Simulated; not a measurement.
# W3O: a stacking-fault curve, part 2 of 2

Aim: for W3O, slide the crystal rigidly across a (1 0 0) plane.

DFT PBE, scalar-relativistic, plane waves, PAW.

## 5. At f = 0.400

Input file input.yaml:

```yaml
crystal:
  lattice:
    - [0.0, -4.8845028678, 0.0]
    - [0.0, 0.0, -4.8845028678]
    - [9.7690057356, -1.9538011471, 0.0]
  atoms:
    - { symbol: W, position: [0.175, 1.0, 0.1875] }
    - { symbol: W, position: [-0.025, 1.0, 0.6875] }
    - { symbol: W, position: [0.325, 0.25, 0.4375] }
    - { symbol: W, position: [0.125, 0.25, 0.9375] }
    - { symbol: W, position: [0.975, 0.5, 0.0625] }
    - { symbol: W, position: [0.775, 0.5, 0.5625] }
    - { symbol: W, position: [0.675, 1.0, 0.1875] }
    - { symbol: W, position: [0.475, 1.0, 0.6875] }
    - { symbol: W, position: [0.325, 0.75, 0.4375] }
    - { symbol: W, position: [0.125, 0.75, 0.9375] }
    - { symbol: W, position: [0.875, 0.5, 0.3125] }
    - { symbol: W, position: [0.675, 0.5, 0.8125] }
    - { symbol: O, position: [0.425, 0.5, 0.1875] }
    - { symbol: O, position: [0.225, 0.5, 0.6875] }
    - { symbol: O, position: [-0.375, 0.0, 0.9375] }
    - { symbol: O, position: [-0.175, 0.0, 0.4375] }
basis:
  ecutwfc: 420
kpoints:
  mp_grid: { grid: [8, 8, 4] }
hamiltonian:
  xc: pbe
scf:
  occupations: { method: gaussian, width: 0.15 }
output:
  forces: true
  stress: true
  eigenvalues: true
  write_density: true
  write_potential: true
  elf: true
  volumetric_format: npy
```

Run with:

```bash
$ dft run input.yaml --threads 2 --pin off --max-ram 5120MiB --backend cpu --events-out ev --progress --plain --runs-dir out
```

The program printed:

```text
Warning: RAYON_NUM_THREADS=2 ignored (pool sized by the plan → 2); use --threads N
Engine: dft, aarch64-unknown-linux-gnu
Pseudopotentials: kind: paw
Pseudopotential: W, paw, valence charge 14, recommended cutoff 420 eV (normal), W.paw
Pseudopotential: O, paw, valence charge 6, recommended cutoff 420 eV (normal), O.paw
Functional definition: PBE
  parameter kappa = 0.804
  parameter beta = 0.06672455060314922
  exchange = pbe_x(kappa = kappa, mu = beta*pi^2/3)
  correlation = pbe_c(beta = beta)
Crystal: 16 atoms, lattice volume = 233.073 Å³
Basis set: ecut = 420 eV, 4583 PW (Γ), exchange–correlation on 72×72×144 points (8 copies of the dense FFT grid, shifted against one another)
Bands: 116, of which v1, the nominal top of the filled ones, is band 96 counted from 1 (95 counted from 0)
Symmetry: 2 space group operations
Space group: Pm (ITA 6), of the structure as read, at distance tolerance 6.2e-5 Å
k-points: 90 of 256 (time reversal used)
Non-local potential: W, projectors of the file, l = 0: 3, l = 1: 2, l = 2: 2, l = 3: 1
Non-local potential: O, projectors of the file, l = 0: 2, l = 1: 2, l = 2: 1
PAW form: soft (Blöchl's): semilocal exchange-correlation on the pseudo side does not see the compensation charge
PAW one-centre angular grid: W, 590 points (default); XC on 64 Gauss nodes
PAW one-centre angular grid: O, 110 points (default); XC on 64 Gauss nodes
Initial density: superposition of atomic densities (neutral atoms: chi_scale 0, normalization atom), corrected by the library's trained network
Initial wavefunctions: pseudopotential atomic-orbital guess
Functional: x = pbe(κ = 0.804, μ = 0.2195149727645171), c = pbe(β = 0.06672455060314922)
SCF iter   1: F=—  HF=-126847.081231 eV  |F-HF|=—  |Δ(HF+E_count)|=         —  Δρ=2.63e-2  dr2=1.34e1  ethr=1.77e-3  ⟨swp⟩=4.7  Hψ=38801  notcnv=0
preconditioner: auto → Kerker (q_TF=auto, 2.642 Å⁻¹)  [metal: Δε(μ)=0.003 eV  Ē_g=6.361 eV  σ=0.150 eV  W_gap=0.01  n_scr=66 (ndim 8)  ℏωp=23.8 eV  f_vac=0.000  D(μ)=13.41/eV (n_scr^D=142)]
SCF iter   2: F=—  HF=-126846.687845 eV  |F-HF|=—  |Δ(HF+E_count)|=   3.93e-1  Δρ=1.37e-2  dr2=4.47e0  ethr=1.77e-3  ⟨swp⟩=1.0  Hψ=12060  notcnv=0  defer=4
SCF iter   3: F=—  HF=-126846.492329 eV  |F-HF|=—  |Δ(HF+E_count)|=   1.96e-1  Δρ=2.37e-3  dr2=8.82e-2  ethr=1.77e-3  ⟨swp⟩=1.7  Hψ=10141  notcnv=0  defer=4
SCF iter   4: F=—  HF=-126846.483892 eV  |F-HF|=—  |Δ(HF+E_count)|=   8.44e-3  Δρ=7.99e-4  dr2=5.35e-3  ethr=4.59e-5  ⟨swp⟩=1.7  Hψ=11876  notcnv=0  defer=382
SCF iter   5: F=—  HF=-126846.483245 eV  |F-HF|=—  |Δ(HF+E_count)|=   6.47e-4  Δρ=3.02e-4  dr2=4.88e-4  ethr=2.78e-6  ⟨swp⟩=2.0  Hψ=13992  notcnv=0  defer=440
SCF iter   6: F=—  HF=-126846.483190 eV  |F-HF|=—  |Δ(HF+E_count)|=   5.44e-5  Δρ=1.01e-4  dr2=4.62e-5  ethr=2.54e-7  ⟨swp⟩=2.0  Hψ=13701  notcnv=0  defer=440
SCF iter   7: F=—  HF=-126846.483573 eV  |F-HF|=—  |Δ(HF+E_count)|=   3.83e-4  Δρ=2.99e-5  dr2=3.38e-6  ethr=2.40e-8  ⟨swp⟩=2.0  Hψ=14341  notcnv=0  defer=748
SCF iter   8: F=—  HF=-126846.483573 eV  |F-HF|=—  |Δ(HF+E_count)|=   1.81e-7  Δρ=7.71e-6  dr2=2.49e-7  ethr=1.76e-9  ⟨swp⟩=2.0  Hψ=13975  notcnv=0  defer=748
SCF iter   9: F=-126846.483573 eV  HF=-126846.483573 eV  |F-HF|=5.17e-9  |Δ(HF+E_count)|=   1.20e-8  Δρ=1.71e-6  dr2=1.12e-8  ethr=5.21e-11  ⟨swp⟩=15.9  Hψ=73766  notcnv=0
SCF 1 converged in 9 iterations: F = -126846.483573 eV  dr2 = 1.12e-8
SCF converged after 9 iterations
Free energy (F): -126846.483573 eV
Harris-Foulkes:  -126846.483573 eV  (|F-HF|=5.17e-9)
Internal energy: -126846.338210 eV  (E = F + TS)
E sigma→0 (E₀):  -126846.410892 eV
Entropy (-TS):   -0.145364 eV (-9.085 meV/atom)
Fermi energy:    19.294204 eV
--- Per-component energies (eV) ---
  E_band       = -1318.728950
  E_kinetic    = 6134.753862
  E_local      = -10085.532033  (includes V_loc(G=0)·N_el)
  E_nonlocal   = 239.683223
  E_hartree    = 3642.666175
  E_xc         = -3496.132958
  E_vxc        = -3239.290335  (∫ρ·V_xc dr)
  E_paw        = -103392.582719  (= ΣΔE_a)
  E_vpaw       = -1653.682686  (= ΣTr[D̂ρ^β])
  E_aug_tail   = 0.008067  (compensation charges beyond the density's cutoff)
  E_ewald      = -19889.201827
  E_smearing   = -0.145364  (= −TS)
  E_closure    = 0.000000  (closes the sum)
  Σ components = -126846.483573   (vs F -126846.483573, Δ=0.00e0)
--- Forces (eV/Å), atoms counted from 1 ---
  atom   1  W      1.42327323     0.52254465     0.00000000
  atom   2  W     -0.28591875     0.84476590     0.00000000
  atom   3  W     -0.30415674    -0.10455351     0.07822577
  atom   4  W    -24.83803688    -9.87215233    23.04323013
  atom   5  W     44.28590784    19.25261635     0.00000000
  atom   6  W      0.97729275    -0.06108982     0.00000000
  atom   7  W      0.16373768    -0.07403250     0.00000000
  atom   8  W     -0.20358902    -0.46694939     0.00000000
  atom   9  W     -0.30415674    -0.10455351    -0.07822577
  atom  10  W    -24.83803688    -9.87215233   -23.04323013
  atom  11  W      1.34544648     0.07945109     0.00000000
  atom  12  W      1.02618910    -0.09005043     0.00000000
  atom  13  O      0.58943196    -0.20616947     0.00000000
  atom  14  O     -0.20846838     0.15864829     0.00000000
  atom  15  O      0.86320913     0.03196889     0.00000000
  atom  16  O      0.30785902    -0.03830755     0.00000000
  max |Σ_I F_I| component: 1.62e-5 eV/Å
--- Stress (GPa, compression-positive) ---
       41.672704      15.820212       0.000000
       15.820212       7.685459       0.000000
        0.000000       0.000000      45.670778
  P = ⅓ Tr σ = 31.6763 GPa (316.763 kbar)
--- Band table (eV; the first three rows and the last of 90) ---
  k-point 0: bands = ["-56.8578", "-55.0357", "-54.9650", "-54.9502", "-54.9234", "-54.8927", "-54.8425", "-54.7442", "-54.6994", "-54.6722", "-54.6457", "-53.8072", "-24.8201", "-24.4090", "-20.5227", "-20.3550", "-20.2985", "-20.2761", "-19.9780", "-19.9097", "-19.4448", "-19.4350", "-19.3683", "-19.3474", "-19.2424", "-19.2024", "-19.1350", "-19.0647", "-19.0436", "-19.0322", "-19.0104", "-18.9825", "-18.9518", "-18.9260", "-18.8989", "-18.8641", "-18.8630", "-18.8554", "-18.8386", "-18.8321", "-18.4928", "-18.3837", "-17.9955", "-17.9876", "-17.9709", "-17.9518", "-15.7871", "-15.4520", "0.4574", "0.5520", "0.8645", "0.9973", "11.0050", "11.9807", "12.0681", "12.3357", "12.4241", "13.2435", "13.2767", "13.4968", "13.5301", "13.5774", "13.6612", "13.6726", "13.7601", "14.0005", "14.2008", "14.2685", "14.3481", "14.5450", "14.7281", "15.0293", "15.1584", "15.2558", "15.3280", "15.4881", "15.6695", "15.7833", "16.3142", "16.5503", "16.6246", "16.9617", "17.0354", "17.0584", "17.1646", "17.3209", "17.5145", "17.5196", "17.7448", "18.1676", "18.5867", "18.6436", "18.9180", "19.2135", "19.5302", "19.5700", "19.8138", "20.1071", "20.1132", "20.2318", "20.4562", "20.5397", "20.9277", "21.0231", "21.0283", "21.1845", "21.2289", "21.3912", "21.4010", "21.6126", "21.7345", "21.9124", "22.0040", "22.3259", "22.6309", "22.7977"]
  k-point 1: bands = ["-56.8578", "-55.0357", "-54.9651", "-54.9502", "-54.9234", "-54.8927", "-54.8422", "-54.7444", "-54.6994", "-54.6722", "-54.6457", "-53.8072", "-24.8201", "-24.4090", "-20.5201", "-20.3543", "-20.3011", "-20.2766", "-19.9923", "-19.8954", "-19.4447", "-19.4350", "-19.3708", "-19.3471", "-19.2359", "-19.1968", "-19.1476", "-19.0657", "-19.0455", "-19.0341", "-19.0057", "-18.9832", "-18.9446", "-18.9273", "-18.9002", "-18.8690", "-18.8647", "-18.8545", "-18.8388", "-18.8294", "-18.4928", "-18.3785", "-17.9954", "-17.9899", "-17.9712", "-17.9521", "-15.7872", "-15.4520", "0.4615", "0.5494", "0.8628", "0.9974", "11.0073", "11.7788", "12.1148", "12.3733", "12.6695", "13.2297", "13.2676", "13.3778", "13.5067", "13.5616", "13.6430", "13.6734", "13.9066", "14.0062", "14.1218", "14.2312", "14.5003", "14.6120", "14.7433", "14.9563", "15.2133", "15.2305", "15.3055", "15.3993", "15.4646", "15.9503", "16.3630", "16.5960", "16.6215", "16.8723", "16.8881", "17.0900", "17.1193", "17.3565", "17.3945", "17.5070", "17.7051", "18.2863", "18.5807", "18.8315", "18.8994", "19.2474", "19.4582", "19.5840", "19.8047", "20.0821", "20.0821", "20.3758", "20.4803", "20.5456", "20.8230", "20.9070", "21.1001", "21.1492", "21.2272", "21.4420", "21.4495", "21.7432", "21.7684", "21.9132", "22.0814", "22.2160", "22.5036", "22.7711"]
  k-point 2: bands = ["-56.8578", "-55.0357", "-54.9652", "-54.9502", "-54.9234", "-54.8926", "-54.8419", "-54.7446", "-54.6994", "-54.6722", "-54.6457", "-53.8072", "-24.8201", "-24.4090", "-20.5174", "-20.3535", "-20.3038", "-20.2771", "-20.0033", "-19.8844", "-19.4446", "-19.4350", "-19.3743", "-19.3469", "-19.2199", "-19.1970", "-19.1627", "-19.0667", "-19.0469", "-19.0358", "-19.0016", "-18.9836", "-18.9369", "-18.9291", "-18.9024", "-18.8741", "-18.8654", "-18.8541", "-18.8386", "-18.8272", "-18.4929", "-18.3732", "-17.9954", "-17.9924", "-17.9714", "-17.9525", "-15.7874", "-15.4520", "0.4660", "0.5465", "0.8610", "0.9976", "11.0097", "11.6655", "12.1403", "12.4084", "12.9317", "13.0398", "13.2173", "13.3864", "13.5128", "13.5570", "13.6891", "13.6896", "13.8893", "14.0114", "14.1947", "14.3091", "14.5267", "14.6382", "14.6900", "14.7913", "15.1516", "15.2936", "15.3278", "15.4156", "15.4479", "15.9796", "16.2495", "16.6050", "16.6132", "16.7729", "16.8331", "17.1079", "17.2705", "17.3003", "17.3875", "17.4978", "17.6186", "18.3568", "18.5210", "18.8431", "19.0537", "19.2281", "19.4589", "19.6008", "19.7744", "20.0582", "20.0994", "20.4349", "20.5602", "20.5745", "20.6983", "20.8489", "21.0944", "21.1642", "21.2253", "21.4900", "21.5352", "21.7805", "21.8845", "21.9000", "22.0951", "22.1882", "22.3616", "22.6839"]
  k-point 89: bands = ["-56.8195", "-55.1416", "-54.9407", "-54.9116", "-54.8458", "-54.8171", "-54.8144", "-54.7929", "-54.7778", "-54.7448", "-54.6948", "-53.7393", "-24.6097", "-24.5078", "-20.4546", "-20.0206", "-19.5159", "-19.4868", "-19.3721", "-19.3442", "-19.3403", "-19.3003", "-19.2932", "-19.2871", "-19.2763", "-19.2546", "-19.1924", "-19.1881", "-19.1729", "-19.1550", "-19.0961", "-19.0602", "-19.0572", "-19.0534", "-18.9948", "-18.9844", "-18.9649", "-18.9374", "-18.9164", "-18.9001", "-18.8897", "-18.8739", "-18.8668", "-18.7871", "-18.3814", "-17.9153", "-15.6936", "-15.3064", "0.5799", "0.6054", "0.9630", "1.0314", "12.2213", "12.2278", "12.5253", "12.6976", "12.8284", "12.9504", "13.2573", "13.6334", "13.6847", "13.7026", "13.8671", "13.9462", "14.0701", "14.2161", "14.3383", "14.8705", "15.3215", "15.3632", "15.4711", "15.6364", "15.8127", "15.9201", "16.2019", "16.4140", "16.5276", "16.5469", "16.9039", "17.0706", "17.2989", "17.3052", "17.5160", "17.6399", "17.7749", "17.9009", "17.9814", "18.1014", "18.1260", "18.2712", "18.3265", "18.5404", "18.6404", "18.6917", "18.8802", "18.8828", "18.9308", "19.1257", "19.2089", "19.3283", "19.4989", "19.5411", "19.6164", "19.7611", "19.8887", "19.9252", "20.0038", "20.1543", "20.5513", "20.8516", "21.0001", "21.0919", "21.1479", "21.2099", "21.5102", "21.5917"]
```

Run time: 3.6 min. Hardware: 2 threads of Arm Neoverse V2, shared host; peak memory 1.7 GiB.

Density in a lattice plane of the grid's cell (edges 4.88 and 9.96 Å, at 0.000 of the third edge), which holds W and O.

Ten even steps from '0' (0.18 e/Å³) to '9' (6.92 e/Å³):
```
000000288200
000000046100
000000000000
000000000000
410014410014
661047651047
751026751026
110000100000
000000000000
000000000120
000000001694
000000000263
000000000000
000000000000
035200134200
275720276720
047620147620
001100001100
000000000000
000000021000
```
Columns run along the first of these edges and rows up along the second, over one cell in 12 and 20 even steps from the bottom left corner. Atoms in the plane (fractional): W at (0.18, 0.19), W at (0.97, 0.69), W at (0.68, 0.19), W at (0.47, 0.69), O at (0.62, 0.94), O at (0.82, 0.44).

ELF in the same plane.

Ten even steps from '0' (0.05) to '9' (0.82):
```
333314967932
333322899942
444431156412
145421001101
744347743358
084483184483
584457584358
432532421212
135665211221
134444316997
613444228859
613444325999
213555531365
011255310011
378523377523
670664660664
376764575763
314413314423
555421232113
345522899512
```
Columns run along the first of these edges and rows up along the second, over one cell in 12 and 20 even steps from the bottom left corner. Atoms in the plane (fractional): W at (0.18, 0.19), W at (0.97, 0.69), W at (0.68, 0.19), W at (0.47, 0.69), O at (0.62, 0.94), O at (0.82, 0.44).

Both are smooth fields of the valence electrons: close to the nuclei they are not physical.

The highest ELF values outside the cores: 0.84 in the shell around O, 0.6 Å from O; 0.62 between the atoms, 1.6 Å from W; 0.50 on the W–W line, 1.5 Å from W.

## 6. Results of the scan

| point | energy above the reference (meV/cell) | pressure (GPa) | largest force (eV/Å) |
| --- | --- | --- | --- |
| f = 0.200 | 2517.8 | 7.5 | 8.65 |
| f = 0.400 | 17559.9 | 31.7 | 48.29 |

## 7. Outcome

The summary covers parts 1 to 2.

| quantity | value |
| --- | --- |
| points finished | 2 |
| costliest of them | 17559.9 meV/cell at f = 0.400 |

No fit is made from so few points. Spin-orbit coupling is left out for W. Spin polarisation is off in the runs that give these values; a magnetic solution could lie lower. Where forces pass 15 eV/Å atoms stand far too close, the PAW spheres overlap strongly and those numbers are rough.
